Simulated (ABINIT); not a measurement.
# Sb3Au (P1) in ABINIT: tuning fft

Aim: find the choice of fft that runs Sb3Au fastest, at BLYP. This setting moves, with any that are tied to it; all else stays.

All numbers are computed with ABINIT 10.8.3 (patched build); they aren't measurements. Logs are shortened: lines on timing, memory, paths and dates and some standing lists are left out, and cuts for length are marked. The log counts tension as positive stress, the text compression.

## (1) The cell of the first run

The typed cell holds 4 atoms: a = 5.265 Å, b = 5.265 Å, c = 5.265 Å, α = 109.47°, β = 109.47°, γ = 109.47°.

The cell isn't the ideal one: atoms moved at random, drawn with an rms of 0.05 Å.

## (2) With fft fftalg 112

The input, run.abi:

```
pp_dirpath "./"
pseudos "Au.GGA_PBE-JTH.xml, Sb.GGA_PBE-JTH_sp.xml"

acell 9.9502290471 9.9502290471 9.9502290471
rprim
    -0.5773502692     0.5773502692     0.5773502692
     0.5773502692    -0.5773502692     0.5773502692
     0.5773502692     0.5773502692    -0.5773502692
ntypat 2
znucl 79 51
natom 4
typat 1 2 2 2
xred
     0.0000950000     0.0025550000    -0.0032390000
     0.5027860000     0.5057520000    -0.0022390000
     0.5011970000     0.0015150000     0.5108990000
    -0.0161090000     0.4988580000     0.4946970000
chkprim 0
chksymtnons 0
tolsym 1.0e-6

ecut 20.0
pawecutdg 40.0
pawxcdev 0

kptopt 1
ngkpt 6 6 6
nshiftk 1
shiftk 0.0 0.0 0.0

ixc -106131

nband 17
occopt 7
tsmear 0.05 eV

nstep 100
tolvrs 1.0e-9
fftalg 112

iomode 3
prtwf 0
prtden 0
prteig 0
prtebands 0
enunit 1
```

Potentials or basis: JTH PAW PBE v2.0 sp.

The run is started by

```
> mpirun --bind-to none -np 16 abinit run.abi > log 2>&1
```

run.abo:

```text
.Version 10.8.3 of ABINIT
 Symmetries : space group P1 (#  1); Bravais aP (primitive triclinic)
================================================================================
 Values of the parameters that define the memory need of the present run
     intxc =       0    ionmov =       0      iscf =      17    lmnmax =      18
     lnmax =       6     mgfft =      45  mpssoang =       3    mqgrid =    3001
     natom =       4  nloc_mem =       2    nspden =       1   nspinor =       1
    nsppol =       1      nsym =       1    n1xccc =       1    ntypat =       2
    occopt =       7   xclevel =       2
       mpw =        3268          nfft =       91125          nkpt =         112
Pmy_natom=         1
 PAW method is used; the additional fine FFT grid is defined by:
   mgfftf=        60    nfftf =    216000
================================================================================
================================================================================

--------------------------------------------------------------------------------
------------- Echo of variables that govern the present computation ------------
--------------------------------------------------------------------------------
 -outvars: echo values of preprocessed input variables --------
            acell      9.9502290471E+00  9.9502290471E+00  9.9502290471E+00 Bohr
              amu      1.96966540E+02  1.21753000E+02
          chkprim           0
      chksymtnons           0
             ecut      2.00000000E+01 Hartree
           enunit           1
                       outvar_i_n : Printing only first  50 k-points.
              ixc     -106131
                       outvar_i_n : Printing only first  50 k-points.
         kptrlatt        6    0    0      0    6    0      0    0    6
          kptrlen      5.97013743E+01
            natom           4
            nband          17
            ngfft          45      45      45
          ngfftdg          60      60      60
             nkpt         112
            nstep         100
             nsym           1
           ntypat           2
                       prtocc : prtvol=0, do not print more k-points.
           occopt           7
        pawecutdg      4.00000000E+01 Hartree
         pawxcdev           0
           prtden           0
        prtebands           0
           prteig           0
            prtwf           0
            rprim     -5.7735026920E-01  5.7735026920E-01  5.7735026920E-01
                       5.7735026920E-01 -5.7735026920E-01  5.7735026920E-01
                       5.7735026920E-01  5.7735026920E-01 -5.7735026920E-01
          spgroup           1
           tolsym      1.00000000E-06
           tolvrs      1.00000000E-09
           tsmear      1.83746611E-03 Hartree
            typat      1  2  2  2
           useylm           1
                       outvars : Printing only first  50 k-points.
           xangst     -2.3681599984E-03 -1.7324959988E-02  1.7902559988E-02
                       2.2100799985E-03 -1.5823199989E-02  3.0727620780E+00
                       3.4099679977E-02  3.0721662380E+00 -2.4888479983E-02
                       3.0693785580E+00 -6.1620799959E-02 -3.6321919976E-02
            xcart     -4.4751738194E-03 -3.2739429521E-02  3.3830935330E-02
                       4.1764459136E-03 -2.9901514416E-02  5.8066787774E+00
                       6.4439056138E-02  5.8055528030E+00 -4.7032410859E-02
                       5.8002848513E+00 -1.1644643558E-01 -6.8638481122E-02
             xred      9.5000000000E-05  2.5550000000E-03 -3.2390000000E-03
                       5.0278600000E-01  5.0575200000E-01 -2.2390000000E-03
                       5.0119700000E-01  1.5150000000E-03  5.1089900000E-01
                      -1.6109000000E-02  4.9885800000E-01  4.9469700000E-01
[... 136 lines left out ...]
 Atom  Sphere_radius  Integrated_density
    1        2.50870          9.42136186
    2        2.30676          2.27108246
    3        2.30676          2.26908277
    4        2.30676          2.26846866

================================================================================

 ----iterations are completed or convergence reached----

 Mean square residual over all n,k,spin=   67.348E-09; max=  16.664E-06
 reduced coordinates (array xred) for    4 atoms
       0.000095000000      0.002555000000     -0.003239000000
       0.502786000000      0.505752000000     -0.002239000000
       0.501197000000      0.001515000000      0.510899000000
      -0.016109000000      0.498858000000      0.494697000000
 rms dE/dt=  1.5437E-02; max dE/dt=  3.1683E-02; dE/dt below (all hartree)
    1       0.007315520735      0.000691636091     -0.011873130918
    2      -0.021468359391      0.031682804147     -0.010703828739
    3       0.010033834709     -0.024977836691      0.007280626915
    4       0.004349039498     -0.007460931663      0.015276190944

 cartesian coordinates (angstrom) at end:
    1     -0.00236815999843    -0.01732495998850     0.01790255998811
    2      0.00221007999853    -0.01582319998949     3.07276207795953
    3      0.03409967997736     3.07216623795993    -0.02488847998347
    4      3.06937855796178    -0.06162079995908    -0.03632191997588

 cartesian forces (hartree/bohr) at end:
    1      0.00097135153915     0.00040124197247    -0.00069330308664
    2     -0.00182775831948     0.00280469679785    -0.00088541599296
    3      0.00153845151669    -0.00150240966494     0.00130426767072
    4     -0.00068204473636    -0.00170352910538     0.00027445140888
 frms,max,avg= 1.3947484E-03 2.8046968E-03   1.838E-06 -4.567E-06 -3.606E-06 h/b

 cartesian forces (eV/Angstrom) at end:
    1      0.04994890442343     0.02063269179656    -0.03565107812675
    2     -0.09398711169866     0.14422330808758    -0.04552992096552
    3      0.07911035775381    -0.07725701121991     0.06706814021630
    4     -0.03507215047858    -0.08759898866423     0.01411285887596
 frms,max,avg= 7.1720845E-02 1.4422331E-01   9.451E-05 -2.348E-04 -1.854E-04 e/A
 length scales=  9.950229047100  9.950229047100  9.950229047100 bohr
              =  5.265434451418  5.265434451418  5.265434451418 angstroms
 Fermi (or HOMO) energy (eV) = -13.55568   Average Vxc (eV)=  -9.13237
 Eigenvalues (   eV  ) for nkpt= 112  k points:
 kpt#   1, nband= 17, wtk=  0.00463, kpt=  0.0000  0.0000  0.0000 (reduced coord)
 -25.42152  -21.08332  -21.07049  -17.31346  -17.30848  -17.30481  -17.00078  -16.97494
 -16.97345  -16.77450  -16.74405  -14.88430  -14.81044  -14.80906  -14.54214   -9.32278
  -9.22075
 prteigrs : prtvol=0 or 1, do not print more k-points.

--- !EnergyTerms
iteration_state     : {dtset: 1, }
comment             : Components of total free energy in Hartree
kinetic             :  1.36763128170137E+01
hartree             :  1.02433062230011E+01
xc                  : -1.47449776840589E+01
Ewald energy        : -4.52054307201576E+01
psp_core            :  2.03683710448744E+01
local_psp           : -3.09598692474416E+01
PAW spherical_terms : -4.34962035303394E+00
internal            : -5.09719079198028E+01
'-kT*entropy'       : -2.95979305584046E-04
total_energy        : -5.09722038991084E+01
total_energy_eV     : -1.38702432810754E+03
...

--- !EnergyTermsDC
iteration_state     : {dtset: 1, }
comment             : '"Double-counting" decomposition of free energy'
band_energy         : -1.72490566058163E+01
Ewald energy        : -4.52054307201576E+01
psp_core            :  2.03683710448744E+01
xc_dc               : -1.49301789921874E+01
PAW spherical_terms :  6.04438731798820E+00
internal            : -5.09719079552987E+01
'-kT*entropy'       : -2.95979305584046E-04
total_energy_dc     : -5.09722039346043E+01
total_energy_dc_eV  : -1.38702432907343E+03
...

--- !EnergyTermsWithPAWCore
iteration_state     : {dtset: 1, }
comment             : 'Components of total free energy, including PAW core contributions'
Total energy        : -3.84595738105664E+04
Total energy DC     : -3.84595738106019E+04
Total energy (eV)   : -1.04653831781514E+06
Total energy DC (eV): -1.04653831781610E+06
...

 Cartesian components of stress tensor (hartree/bohr^3)
  sigma(1 1)= -6.21450821E-05  sigma(3 2)= -1.91479445E-07
  sigma(2 2)= -6.66399863E-05  sigma(3 1)=  8.76105133E-07
  sigma(3 3)= -5.22981557E-05  sigma(2 1)=  7.80727245E-07

-Cartesian components of stress tensor (GPa)         [Pressure=  1.7759E+00 GPa]
- sigma(1 1)= -1.82837144E+00  sigma(3 2)= -5.63351978E-03
- sigma(2 2)= -1.96061609E+00  sigma(3 1)=  2.57759029E-02
- sigma(3 3)= -1.53866486E+00  sigma(2 1)=  2.29697886E-02

== END DATASET(S) ==============================================================
================================================================================

 -outvars: echo values of variables after computation  --------
            acell      9.9502290471E+00  9.9502290471E+00  9.9502290471E+00 Bohr
           etotal     -5.0972203935E+01
            fcart      9.7135153915E-04  4.0124197247E-04 -6.9330308664E-04
                      -1.8277583195E-03  2.8046967979E-03 -8.8541599296E-04
                       1.5384515167E-03 -1.5024096649E-03  1.3042676707E-03
                      -6.8204473636E-04 -1.7035291054E-03  2.7445140888E-04
            rprim     -5.7735026920E-01  5.7735026920E-01  5.7735026920E-01
                       5.7735026920E-01 -5.7735026920E-01  5.7735026920E-01
                       5.7735026920E-01  5.7735026920E-01 -5.7735026920E-01
           strten     -6.2145082054E-05 -6.6639986313E-05 -5.2298155716E-05
                      -1.9147944528E-07  8.7610513311E-07  7.8072724491E-07
           xangst     -2.3681599984E-03 -1.7324959988E-02  1.7902559988E-02
                       2.2100799985E-03 -1.5823199989E-02  3.0727620780E+00
                       3.4099679977E-02  3.0721662380E+00 -2.4888479983E-02
                       3.0693785580E+00 -6.1620799959E-02 -3.6321919976E-02
             xred      9.5000000000E-05  2.5550000000E-03 -3.2390000000E-03
                       5.0278600000E-01  5.0575200000E-01 -2.2390000000E-03
                       5.0119700000E-01  1.5150000000E-03  5.1089900000E-01
                      -1.6109000000E-02  4.9885800000E-01  4.9469700000E-01
 Calculation completed.
```

It took 80 s on 16 MPI ranks of Arm Neoverse N1, host not shared; peak memory 2.4 GiB.

Results:

```yaml
Free_energy: -1387.0243 eV
Pressure: 1.8 GPa
Largest_force: 0.178 eV/Å
Band_gap_on_the_k_mesh: none (metal or under the smearing width)
Valence_electrons_inside_the_program's_atomic_spheres: Au 9.42; Sb 2.27
```

## (3) With fft fftalg 111

Edit run.abi of step 2 so:

```diff
@@ -38,3 +38,3 @@
 tolvrs 1.0e-9
-fftalg 112
+fftalg 111
```

Potentials or basis: JTH PAW PBE v2.0 sp.

The run is started by

```
> mpirun --bind-to none -np 16 abinit run.abi > log 2>&1
```

Wall time 84 s (16 MPI ranks of Arm Neoverse N1, host not shared); peak memory 2.4 GiB.

It converged, with:

| Quantity | Value |
| --- | --- |
| Free energy | -1387.0243 eV |
| Pressure | 1.8 GPa |
| Largest force | 0.178 eV/Å |
| Band gap on the k mesh | none (metal or under the smearing width) |
| Valence electrons inside the program's atomic spheres | Au 9.42; Sb 2.27 |

## (4) With fft fftalg 401

Edit run.abi of step 3 so:

```diff
@@ -38,3 +38,3 @@
 tolvrs 1.0e-9
-fftalg 111
+fftalg 401
```

The run is started by

```
> mpirun --bind-to none -np 16 abinit run.abi > log 2>&1
```

Wall time 96 s (16 MPI ranks of Arm Neoverse N1, host not shared); peak memory 2.4 GiB.

The run converged. Its results:

```yaml
Free_energy: -1387.0243 eV
Pressure: 1.8 GPa
Largest_force: 0.178 eV/Å
Band_gap_on_the_k_mesh: none (metal or under the smearing width)
Valence_electrons_inside_the_program's_atomic_spheres: Au 9.42; Sb 2.27
```

## (5) With fft fftalg 402

Edit run.abi of step 4 so:

```diff
@@ -38,3 +38,3 @@
 tolvrs 1.0e-9
-fftalg 401
+fftalg 402
```

The run is started by

```
> mpirun --bind-to none -np 16 abinit run.abi > log 2>&1
```

Run time: 92 s. Hardware: 16 MPI ranks of Arm Neoverse N1, host not shared; peak memory 2.4 GiB.

The run converged. Its results:

```
Free energy                                           : -1387.0243 eV
Pressure                                              : 1.8 GPa
Largest force                                         : 0.178 eV/Å
Band gap on the k mesh                                : none (metal or under the smearing width)
Valence electrons inside the program's atomic spheres : Au 9.42; Sb 2.27
```

## (6) Summary

| fft | energy less the last converged row (meV/atom) | SCF cycles | wall time (s) |
| --- | --- | --- | --- |
| fftalg 112 | 0.00 | 31 | 80 |
| fftalg 111 | 0.00 | 31 | 84 |
| fftalg 401 | 0.00 | 31 | 96 |
| fftalg 402 | 0.00 | 31 | 92 |

Fastest here: fftalg 112 (80 s), level within noise with fftalg 111, fftalg 402; slowest of those that converged: fftalg 401 (96 s). These are single runs, one after another on one machine, so differences under about a fifth mean little.

Caveats: the PAW data sets were made with another functional, which shifts forces and pressure a little; this set keeps more shells in the core, which shifts pressures and gaps.
